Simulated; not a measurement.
# GeP₂H (quartet): PBE, BLYP, r2SCAN, PBE0, B3LYP over vertical spin and charge gaps and displaced geometries, cc-pVDZ

How well do these functionals follow the top wave-function level for GeP₂H (quartet) over vertical spin and charge gaps and displaced geometries?

Computed with an electronic-structure code, Gaussian basis. Level: cc-pVDZ, all electrons in the functionals.

To be run: PBE, BLYP, r2SCAN, PBE0, B3LYP, at charge 0, quartet; charge 0, doublet; charge 0, sextet; charge 1, triplet; charge 1, quintet; displaced geometry v1; displaced geometry v2 (not every functional at every point).

32 further runs of the same task are left out: 5 for a known fault of the program, 11 that didn't finish, 16 set aside as unsound or not needed.

**1. What is computed**

The geometry is a PBE0/def2-TZVP stationary point (not a proven minimum). No spin-orbit coupling is included. The filled d shell of Ge may be among the frozen orbitals whatever the setting's name suggests; the logs give the count.

4 atoms, charge 0, spin multiplicity 4.

Atoms are counted from 1 here; the program's logs count them from 0.

Bond lengths: Ge1–P2 2.250 Å, P2–P3 2.070 Å, P2–H4 1.417 Å. Angles: Ge1–P2–P3 136.7°, Ge1–P2–H4 118.0°, P3–P2–H4 105.3°.

No dispersion term is added. B3LYP takes the VWN-RPA correlation.

The geometry shown and the zero of energy belong to the point charge 0, quartet. The yardstick, UCCSDT(Q), and other wave-function levels (R restricted, U unrestricted, valence and pair active spaces) come from earlier runs.

**2. PBE, charge 0, quartet**

File in.yaml:

```yaml
crystal:
  periodic: [false, false, false]
  atoms:
    - {symbol: Ge, position_ang: [0.000000, -0.119118, 1.424328]}
    - {symbol: P, position_ang: [0.000000, 0.557898, -0.721905]}
    - {symbol: P, position_ang: [0.000000, -0.342056, -2.586585]}
    - {symbol: H, position_ang: [0.000000, 1.951740, -0.979040]}
basis:
  gaussian: {orbitals: cc-pVDZ}
magnetization: {spin_polarized: true, initial_magnetization: 3}
hamiltonian: {xc: {name: PBE}}
output: {orbitals: {seedname: orbitals}}
```

Run with:

```console
$ dft run in.yaml --threads 1 --pin off --events-out ev --progress --plain --max-ram 2393MiB
```

What it wrote (excerpt; [...] marks lines left out):

```text
Functional definition: PBE
  name "PBE"
  cite "Perdew, Burke & Ernzerhof, Phys. Rev. Lett. 77, 3865 (1996) doi:10.1103/PhysRevLett.77.3865"
  parent pbe
[...]
757 factors; integrals over basis functions are off by at most 1.3e-3 eV
[...]
mean field -75091.95856062 eV, -2759.5785779452 hartree, gradient 5.2e-5 eV, S^2 3.770800; 3 other end points of the search recorded, 0 dependent functions left out
reference -75091.95859386 eV, -2759.5785791666 hartree; 33, 30 occupied and 35, 38 virtual orbitals, 757 factors
Total energy: -75091.95859386 eV, -2759.5785791666 hartree
```

Run time: 5.5 s. Hardware: 1 thread of Arm Neoverse V2, shared host.

From the report: ⟨S²⟩ of the determinant 3.771 (pure quartet: 3.75).

**3. PBE, charge 0, doublet**

in.yaml, as its differences from that of step 2:

```diff
@@ -9,3 +9,3 @@
   gaussian: {orbitals: cc-pVDZ}
-magnetization: {spin_polarized: true, initial_magnetization: 3}
+magnetization: {spin_polarized: true, initial_magnetization: 1}
 hamiltonian: {xc: {name: PBE}}
```

The command is unchanged.

What it wrote (excerpt; [...] marks lines left out):

```text
Functional definition: PBE
  name "PBE"
  cite "Perdew, Burke & Ernzerhof, Phys. Rev. Lett. 77, 3865 (1996) doi:10.1103/PhysRevLett.77.3865"
  parent pbe
[...]
757 factors; integrals over basis functions are off by at most 1.3e-3 eV
[...]
mean field -75091.88232752 eV, -2759.5757764305 hartree, gradient 2.3e-6 eV, S^2 1.575702; 16 other end points of the search recorded, 0 dependent functions left out
reference -75091.88235921 eV, -2759.5757775951 hartree; 32, 31 occupied and 36, 37 virtual orbitals, 757 factors
Total energy: -75091.88235921 eV, -2759.5757775951 hartree
```

Run time: 28 s. Hardware: 1 thread of Arm Neoverse V2, shared host.

From the report: ⟨S²⟩ of the determinant 1.576 (pure doublet: 0.75). The determinant is far from a pure spin state, so its energy mixes those of several spin states (harmless only where they are near-degenerate, as at dissociation).

From charge 0, quartet: +1.8 kcal/mol.

**4. PBE, charge 0, sextet**

in.yaml, as its differences from that of step 3:

```diff
@@ -9,3 +9,3 @@
   gaussian: {orbitals: cc-pVDZ}
-magnetization: {spin_polarized: true, initial_magnetization: 1}
+magnetization: {spin_polarized: true, initial_magnetization: 5}
 hamiltonian: {xc: {name: PBE}}
```

Launched as before.

What it wrote (excerpt; [...] marks lines left out):

```text
Functional definition: PBE
  name "PBE"
  cite "Perdew, Burke & Ernzerhof, Phys. Rev. Lett. 77, 3865 (1996) doi:10.1103/PhysRevLett.77.3865"
  parent pbe
[...]
757 factors; integrals over basis functions are off by at most 1.3e-3 eV
[...]
mean field -75088.43908528 eV, -2759.4492396121 hartree, gradient 7.2e-6 eV, S^2 8.756969; 15 other end points of the search recorded, 0 dependent functions left out
reference -75088.43912014 eV, -2759.4492408932 hartree; 34, 29 occupied and 34, 39 virtual orbitals, 757 factors
Total energy: -75088.43912014 eV, -2759.4492408932 hartree
```

Wall time 19 s (1 thread of Arm Neoverse V2, shared host).

From the report: ⟨S²⟩ of the determinant 8.757 (pure sextet: 8.75).

From charge 0, quartet: +81.2 kcal/mol.

**5. PBE, charge 1, triplet**

in.yaml, as its differences from that of step 4:

```diff
@@ -9,3 +9,4 @@
   gaussian: {orbitals: cc-pVDZ}
-magnetization: {spin_polarized: true, initial_magnetization: 5}
+total_charge: 1
+magnetization: {spin_polarized: true, initial_magnetization: 2}
 hamiltonian: {xc: {name: PBE}}
```

Launched as before.

What it wrote (excerpt; [...] marks lines left out):

```text
Functional definition: PBE
  name "PBE"
  cite "Perdew, Burke & Ernzerhof, Phys. Rev. Lett. 77, 3865 (1996) doi:10.1103/PhysRevLett.77.3865"
  parent pbe
[...]
757 factors; integrals over basis functions are off by at most 1.3e-3 eV
[...]
mean field -75084.64293342 eV, -2759.3097336044 hartree, gradient 7.3e-6 eV, S^2 2.026482; 8 other end points of the search recorded, 0 dependent functions left out
reference -75084.64296595 eV, -2759.3097347996 hartree; 32, 30 occupied and 36, 38 virtual orbitals, 757 factors
Total energy: -75084.64296595 eV, -2759.3097347996 hartree
```

Wall time 13 s (1 thread of Arm Neoverse V2, shared host).

From the report: ⟨S²⟩ of the determinant 2.026 (pure triplet: 2.00).

From charge 0, quartet: +168.7 kcal/mol.

**6. PBE, charge 1, quintet**

in.yaml, as its differences from that of step 5:

```diff
@@ -10,3 +10,3 @@
 total_charge: 1
-magnetization: {spin_polarized: true, initial_magnetization: 2}
+magnetization: {spin_polarized: true, initial_magnetization: 4}
 hamiltonian: {xc: {name: PBE}}
```

Same command.

What it wrote (excerpt; [...] marks lines left out):

```text
Functional definition: PBE
  name "PBE"
  cite "Perdew, Burke & Ernzerhof, Phys. Rev. Lett. 77, 3865 (1996) doi:10.1103/PhysRevLett.77.3865"
  parent pbe
[...]
757 factors; integrals over basis functions are off by at most 1.3e-3 eV
[...]
mean field -75082.45295880 eV, -2759.2292535213 hartree, gradient 3.8e-6 eV, S^2 6.008919; 11 other end points of the search recorded, 0 dependent functions left out
reference -75082.45299347 eV, -2759.2292547955 hartree; 33, 29 occupied and 35, 39 virtual orbitals, 757 factors
Total energy: -75082.45299347 eV, -2759.2292547955 hartree
```

Run time: 16 s. Hardware: 1 thread of Arm Neoverse V2, shared host.

From the report: ⟨S²⟩ of the determinant 6.009 (pure quintet: 6.00).

From charge 0, quartet: +219.2 kcal/mol.

**7. PBE, displaced geometry v1**

File in.yaml:

```yaml
crystal:
  periodic: [false, false, false]
  atoms:
    - {symbol: Ge, position_ang: [-0.010162, -0.125145, 1.439336]}
    - {symbol: P, position_ang: [-0.010995, 0.535729, -0.718051]}
    - {symbol: P, position_ang: [0.036969, -0.304915, -2.625344]}
    - {symbol: H, position_ang: [-0.065808, 1.926066, -0.987996]}
basis:
  gaussian: {orbitals: cc-pVDZ}
magnetization: {spin_polarized: true, initial_magnetization: 3}
hamiltonian: {xc: {name: PBE}}
output: {orbitals: {seedname: orbitals}}
```

The command is unchanged.

What it wrote (excerpt; [...] marks lines left out):

```text
Functional definition: PBE
  name "PBE"
  cite "Perdew, Burke & Ernzerhof, Phys. Rev. Lett. 77, 3865 (1996) doi:10.1103/PhysRevLett.77.3865"
  parent pbe
[...]
757 factors; integrals over basis functions are off by at most 1.3e-3 eV
[...]
mean field -75091.96717862 eV, -2759.5788946509 hartree, gradient 5.7e-5 eV, S^2 3.771552; 1 other end points of the search recorded, 0 dependent functions left out
reference -75091.96721182 eV, -2759.5788958710 hartree; 33, 30 occupied and 35, 38 virtual orbitals, 757 factors
Total energy: -75091.96721182 eV, -2759.5788958710 hartree
```

Wall time 3.7 s (1 thread of Arm Neoverse V2, shared host).

From the report: ⟨S²⟩ of the determinant 3.772 (pure quartet: 3.75).

From charge 0, quartet: -0.2 kcal/mol.

**8. PBE, displaced geometry v2**

File in.yaml:

```yaml
crystal:
  periodic: [false, false, false]
  atoms:
    - {symbol: Ge, position_ang: [0.057860, -0.114947, 1.420739]}
    - {symbol: P, position_ang: [-0.107014, 0.570443, -0.713900]}
    - {symbol: P, position_ang: [-0.030394, -0.361935, -2.586760]}
    - {symbol: H, position_ang: [0.052715, 1.876591, -0.961001]}
basis:
  gaussian: {orbitals: cc-pVDZ}
magnetization: {spin_polarized: true, initial_magnetization: 3}
hamiltonian: {xc: {name: PBE}}
output: {orbitals: {seedname: orbitals}}
```

Launched as before.

What it wrote (excerpt; [...] marks lines left out):

```text
Functional definition: PBE
  name "PBE"
  cite "Perdew, Burke & Ernzerhof, Phys. Rev. Lett. 77, 3865 (1996) doi:10.1103/PhysRevLett.77.3865"
  parent pbe
[...]
757 factors; integrals over basis functions are off by at most 9.1e-4 eV
[...]
mean field -75091.84045983 eV, -2759.5742378212 hartree, gradient 6.9e-5 eV, S^2 3.771120; 1 other end points of the search recorded, 0 dependent functions left out
reference -75091.84049279 eV, -2759.5742390324 hartree; 33, 30 occupied and 35, 38 virtual orbitals, 757 factors
Total energy: -75091.84049279 eV, -2759.5742390324 hartree
```

It took 3.6 s on 1 thread of Arm Neoverse V2, shared host.

From the report: ⟨S²⟩ of the determinant 3.771 (pure quartet: 3.75).

From charge 0, quartet: +2.7 kcal/mol.

**9. BLYP, charge 0, quartet**

File in.yaml:

```yaml
crystal:
  periodic: [false, false, false]
  atoms:
    - {symbol: Ge, position_ang: [0.000000, -0.119118, 1.424328]}
    - {symbol: P, position_ang: [0.000000, 0.557898, -0.721905]}
    - {symbol: P, position_ang: [0.000000, -0.342056, -2.586585]}
    - {symbol: H, position_ang: [0.000000, 1.951740, -0.979040]}
basis:
  gaussian: {orbitals: cc-pVDZ}
magnetization: {spin_polarized: true, initial_magnetization: 3}
hamiltonian: {xc: {name: BLYP}}
```

The command is unchanged.

What it wrote (excerpt; [...] marks lines left out):

```text
Functional definition: BLYP
  name "BLYP"
  cite "Becke, Phys. Rev. A 38, 3098 (1988) doi:10.1103/PhysRevA.38.3098"
  cite "Lee, Yang & Parr, Phys. Rev. B 37, 785 (1988) doi:10.1103/PhysRevB.37.785"
[...]
757 factors; integrals over basis functions are off by at most 1.3e-3 eV
[...]
mean field -75110.56838533 eV, -2760.2624763891 hartree, gradient 6.5e-5 eV, S^2 3.764668; 3 other end points of the search recorded, 0 dependent functions left out
reference -75110.56869300 eV, -2760.2624876959 hartree; 33, 30 occupied and 35, 38 virtual orbitals, 757 factors
Total energy: -75110.56869300 eV, -2760.2624876959 hartree
```

Wall time 5.5 s (1 thread of Arm Neoverse V2, shared host).

From the report: ⟨S²⟩ of the determinant 3.765 (pure quartet: 3.75).

**10. BLYP, charge 1, quintet**

in.yaml, as its differences from that of step 9:

```diff
@@ -9,3 +9,4 @@
   gaussian: {orbitals: cc-pVDZ}
-magnetization: {spin_polarized: true, initial_magnetization: 3}
+total_charge: 1
+magnetization: {spin_polarized: true, initial_magnetization: 4}
 hamiltonian: {xc: {name: BLYP}}
```

Same command.

What it wrote (excerpt; [...] marks lines left out):

```text
Functional definition: BLYP
  name "BLYP"
  cite "Becke, Phys. Rev. A 38, 3098 (1988) doi:10.1103/PhysRevA.38.3098"
  cite "Lee, Yang & Parr, Phys. Rev. B 37, 785 (1988) doi:10.1103/PhysRevB.37.785"
[...]
757 factors; integrals over basis functions are off by at most 1.3e-3 eV
[...]
mean field -75101.21648782 eV, -2759.9188004946 hartree, gradient 4.4e-6 eV, S^2 6.006542; 11 other end points of the search recorded, 0 dependent functions left out
reference -75101.21679317 eV, -2759.9188117157 hartree; 33, 29 occupied and 35, 39 virtual orbitals, 757 factors
Total energy: -75101.21679317 eV, -2759.9188117157 hartree
```

Run time: 17 s. Hardware: 1 thread of Arm Neoverse V2, shared host.

From the report: ⟨S²⟩ of the determinant 6.007 (pure quintet: 6.00).

From charge 0, quartet: +215.7 kcal/mol.

**11. r2SCAN, charge 0, quartet**

in.yaml, as its differences from that of step 10:

```diff
@@ -9,4 +9,3 @@
   gaussian: {orbitals: cc-pVDZ}
-total_charge: 1
-magnetization: {spin_polarized: true, initial_magnetization: 4}
-hamiltonian: {xc: {name: BLYP}}
+magnetization: {spin_polarized: true, initial_magnetization: 3}
+hamiltonian: {xc: {name: r2SCAN}}
```

Same command.

What it wrote (excerpt; [...] marks lines left out):

```text
Functional definition: r2SCAN
  name "r2SCAN"
  cite "Furness, Kaplan, Ning, Perdew & Sun, J. Phys. Chem. Lett. 11, 8208 (2020) doi:10.1021/acs.jpclett.0c02405"
  cite "Furness, Kaplan, Ning, Perdew & Sun, J. Phys. Chem. Lett. 11, 9248 (2020) doi:10.1021/acs.jpclett.0c03077"
  parent r2scan
[...]
757 factors; integrals over basis functions are off by at most 1.3e-3 eV
[...]
mean field -75107.32766542 eV, -2760.1433821289 hartree, gradient 5.8e-5 eV, S^2 3.794890; 3 other end points of the search recorded, 0 dependent functions left out
reference -75107.32767560 eV, -2760.1433825031 hartree; 33, 30 occupied and 35, 38 virtual orbitals, 757 factors
Total energy: -75107.32767560 eV, -2760.1433825031 hartree
```

It took 15 s on 1 thread of Arm Neoverse V2, shared host.

From the report: ⟨S²⟩ of the determinant 3.795 (pure quartet: 3.75).

**12. r2SCAN, charge 0, doublet**

in.yaml, as its differences from that of step 11:

```diff
@@ -9,3 +9,3 @@
   gaussian: {orbitals: cc-pVDZ}
-magnetization: {spin_polarized: true, initial_magnetization: 3}
+magnetization: {spin_polarized: true, initial_magnetization: 1}
 hamiltonian: {xc: {name: r2SCAN}}
```

The command is unchanged.

What it wrote (excerpt; [...] marks lines left out):

```text
Functional definition: r2SCAN
  name "r2SCAN"
  cite "Furness, Kaplan, Ning, Perdew & Sun, J. Phys. Chem. Lett. 11, 8208 (2020) doi:10.1021/acs.jpclett.0c02405"
  cite "Furness, Kaplan, Ning, Perdew & Sun, J. Phys. Chem. Lett. 11, 9248 (2020) doi:10.1021/acs.jpclett.0c03077"
  parent r2scan
[...]
757 factors; integrals over basis functions are off by at most 1.3e-3 eV
[...]
mean field -75107.22350799 eV, -2760.1395544139 hartree, gradient 7.4e-6 eV, S^2 1.718681; 13 other end points of the search recorded, 0 dependent functions left out
reference -75107.22351795 eV, -2760.1395547801 hartree; 32, 31 occupied and 36, 37 virtual orbitals, 757 factors
Total energy: -75107.22351795 eV, -2760.1395547801 hartree
```

Wall time 70 s (1 thread of Arm Neoverse V2, shared host).

From the report: ⟨S²⟩ of the determinant 1.719 (pure doublet: 0.75). The determinant is far from a pure spin state, so its energy mixes those of several spin states (harmless only where they are near-degenerate, as at dissociation).

From charge 0, quartet: +2.4 kcal/mol.

**13. r2SCAN, charge 0, sextet**

in.yaml, as its differences from that of step 12:

```diff
@@ -9,3 +9,4 @@
   gaussian: {orbitals: cc-pVDZ}
-magnetization: {spin_polarized: true, initial_magnetization: 1}
+magnetization: {spin_polarized: true, initial_magnetization: 5}
 hamiltonian: {xc: {name: r2SCAN}}
+output: {forces: true}
```

Same command.

What it wrote:

```text
Functional definition: r2SCAN
  name "r2SCAN"
  cite "Furness, Kaplan, Ning, Perdew & Sun, J. Phys. Chem. Lett. 11, 8208 (2020) doi:10.1021/acs.jpclett.0c02405"
  cite "Furness, Kaplan, Ning, Perdew & Sun, J. Phys. Chem. Lett. 11, 9248 (2020) doi:10.1021/acs.jpclett.0c03077"
  parent r2scan
  parameter k0 = 0.174
  parameter k1 = 0.065
  parameter a1 = 4.9479
  exchange = r2scan_x(k0 = k0, k1 = k1, a1 = a1)
  correlation = r2scan_c
757 factors; integrals over basis functions are off by at most 1.3e-3 eV
mean field evaluation 1: about -75103.4038 eV, gradient 6.7e0 eV
mean field evaluation 2: about -75100.4763 eV, gradient 1.7e1 eV
mean field evaluation 4: about -75103.9072 eV, gradient 2.1e0 eV
mean field evaluation 8: about -75103.9496 eV, gradient 6.5e-2 eV
mean field evaluation 16: about -75103.9497 eV, gradient 5.1e-5 eV
mean field evaluation 32: about -75102.0663 eV, gradient 3.6e-4 eV
mean field evaluation 64: about -75098.2697 eV, gradient 1.8e1 eV
mean field -75103.94968297 eV, -2760.0192435635 hartree, gradient 5.3e-6 eV, S^2 8.774340; 10 other end points of the search recorded, 0 dependent functions left out
the calculation of the forces begins
reference -75103.94969333 eV, -2760.0192439445 hartree; 34, 29 occupied and 34, 39 virtual orbitals, 757 factors
Total energy: -75103.94969333 eV, -2760.0192439445 hartree
Atom 0 at     0.000000    -0.119118     1.424328 Å, force     0.000000    -0.859706     2.521506 eV/Å
Atom 1 at     0.000000     0.557898    -0.721905 Å, force    -0.000000     1.960541     0.868957 eV/Å
Atom 2 at     0.000000    -0.342056    -2.586585 Å, force     0.000000    -1.495362    -3.171452 eV/Å
Atom 3 at     0.000000     1.951740    -0.979040 Å, force     0.000000     0.394528    -0.219011 eV/Å
Dipole moment:    -0.000000     0.302642    -0.623518 e Å
```

It took 39 s on 1 thread of Arm Neoverse V2, shared host.

From the report: ⟨S²⟩ of the determinant 8.774 (pure sextet: 8.75).

From charge 0, quartet: +77.9 kcal/mol.

**14. r2SCAN, charge 1, triplet**

in.yaml, as its differences from that of step 13:

```diff
@@ -9,3 +9,4 @@
   gaussian: {orbitals: cc-pVDZ}
-magnetization: {spin_polarized: true, initial_magnetization: 5}
+total_charge: 1
+magnetization: {spin_polarized: true, initial_magnetization: 2}
 hamiltonian: {xc: {name: r2SCAN}}
```

Launched as before.

What it wrote:

```text
Functional definition: r2SCAN
  name "r2SCAN"
  cite "Furness, Kaplan, Ning, Perdew & Sun, J. Phys. Chem. Lett. 11, 8208 (2020) doi:10.1021/acs.jpclett.0c02405"
  cite "Furness, Kaplan, Ning, Perdew & Sun, J. Phys. Chem. Lett. 11, 9248 (2020) doi:10.1021/acs.jpclett.0c03077"
  parent r2scan
  parameter k0 = 0.174
  parameter k1 = 0.065
  parameter a1 = 4.9479
  exchange = r2scan_x(k0 = k0, k1 = k1, a1 = a1)
  correlation = r2scan_c
757 factors; integrals over basis functions are off by at most 1.3e-3 eV
mean field evaluation 1: about -75093.8920 eV, gradient 2.5e1 eV
mean field evaluation 2: about -75017.6747 eV, gradient 8.0e1 eV
mean field evaluation 4: about -75095.6744 eV, gradient 2.0e1 eV
mean field evaluation 8: about -75099.7987 eV, gradient 2.3e-1 eV
mean field evaluation 16: about -75099.7977 eV, gradient 9.5e-4 eV
mean field evaluation 32: about -75098.7678 eV, gradient 2.5e0 eV
mean field -75099.79769692 eV, -2759.8666608908 hartree, gradient 1.9e-5 eV, S^2 2.062982; 7 other end points of the search recorded, 0 dependent functions left out
the calculation of the forces begins
reference -75099.79770744 eV, -2759.8666612774 hartree; 32, 30 occupied and 36, 38 virtual orbitals, 757 factors
Total energy: -75099.79770744 eV, -2759.8666612774 hartree
Atom 0 at     0.000000    -0.119118     1.424328 Å, force    -0.000000    -0.183882     0.706157 eV/Å
Atom 1 at     0.000000     0.557898    -0.721905 Å, force    -0.000000     0.237784    -0.627709 eV/Å
Atom 2 at     0.000000    -0.342056    -2.586585 Å, force     0.000000    -0.391778    -0.364650 eV/Å
Atom 3 at     0.000000     1.951740    -0.979040 Å, force     0.000000     0.337875     0.286202 eV/Å
Dipole moment:    -0.000000     0.140885     0.057517 e Å
```

Run time: 24 s. Hardware: 1 thread of Arm Neoverse V2, shared host.

From the report: ⟨S²⟩ of the determinant 2.063 (pure triplet: 2.00).

From charge 0, quartet: +173.6 kcal/mol.

**15. r2SCAN, charge 1, quintet**

in.yaml, as its differences from that of step 14:

```diff
@@ -10,4 +10,3 @@
 total_charge: 1
-magnetization: {spin_polarized: true, initial_magnetization: 2}
+magnetization: {spin_polarized: true, initial_magnetization: 4}
 hamiltonian: {xc: {name: r2SCAN}}
-output: {forces: true}
```

The command is unchanged.

What it wrote (excerpt; [...] marks lines left out):

```text
Functional definition: r2SCAN
  name "r2SCAN"
  cite "Furness, Kaplan, Ning, Perdew & Sun, J. Phys. Chem. Lett. 11, 8208 (2020) doi:10.1021/acs.jpclett.0c02405"
  cite "Furness, Kaplan, Ning, Perdew & Sun, J. Phys. Chem. Lett. 11, 9248 (2020) doi:10.1021/acs.jpclett.0c03077"
  parent r2scan
[...]
757 factors; integrals over basis functions are off by at most 1.3e-3 eV
[...]
mean field -75097.75888350 eV, -2759.7917358794 hartree, gradient 3.3e-6 eV, S^2 6.020866; 9 other end points of the search recorded, 0 dependent functions left out
reference -75097.75889445 eV, -2759.7917362818 hartree; 33, 29 occupied and 35, 39 virtual orbitals, 757 factors
Total energy: -75097.75889445 eV, -2759.7917362818 hartree
```

It took 49 s on 1 thread of Arm Neoverse V2, shared host.

From the report: ⟨S²⟩ of the determinant 6.021 (pure quintet: 6.00).

From charge 0, quartet: +220.7 kcal/mol.

**16. r2SCAN, displaced geometry v1**

File in.yaml:

```yaml
crystal:
  periodic: [false, false, false]
  atoms:
    - {symbol: Ge, position_ang: [-0.010162, -0.125145, 1.439336]}
    - {symbol: P, position_ang: [-0.010995, 0.535729, -0.718051]}
    - {symbol: P, position_ang: [0.036969, -0.304915, -2.625344]}
    - {symbol: H, position_ang: [-0.065808, 1.926066, -0.987996]}
basis:
  gaussian: {orbitals: cc-pVDZ}
magnetization: {spin_polarized: true, initial_magnetization: 3}
hamiltonian: {xc: {name: r2SCAN}}
```

Launched as before.

What it wrote (excerpt; [...] marks lines left out):

```text
Functional definition: r2SCAN
  name "r2SCAN"
  cite "Furness, Kaplan, Ning, Perdew & Sun, J. Phys. Chem. Lett. 11, 8208 (2020) doi:10.1021/acs.jpclett.0c02405"
  cite "Furness, Kaplan, Ning, Perdew & Sun, J. Phys. Chem. Lett. 11, 9248 (2020) doi:10.1021/acs.jpclett.0c03077"
  parent r2scan
[...]
757 factors; integrals over basis functions are off by at most 1.3e-3 eV
[...]
mean field -75107.33124162 eV, -2760.1435135520 hartree, gradient 6.2e-5 eV, S^2 3.796515; 1 other end points of the search recorded, 0 dependent functions left out
reference -75107.33125182 eV, -2760.1435139267 hartree; 33, 30 occupied and 35, 38 virtual orbitals, 757 factors
Total energy: -75107.33125182 eV, -2760.1435139267 hartree
```

Wall time 9 s (1 thread of Arm Neoverse V2, shared host).

From the report: ⟨S²⟩ of the determinant 3.797 (pure quartet: 3.75).

From charge 0, quartet: -0.1 kcal/mol.

(Continued in part 2 of 3.)
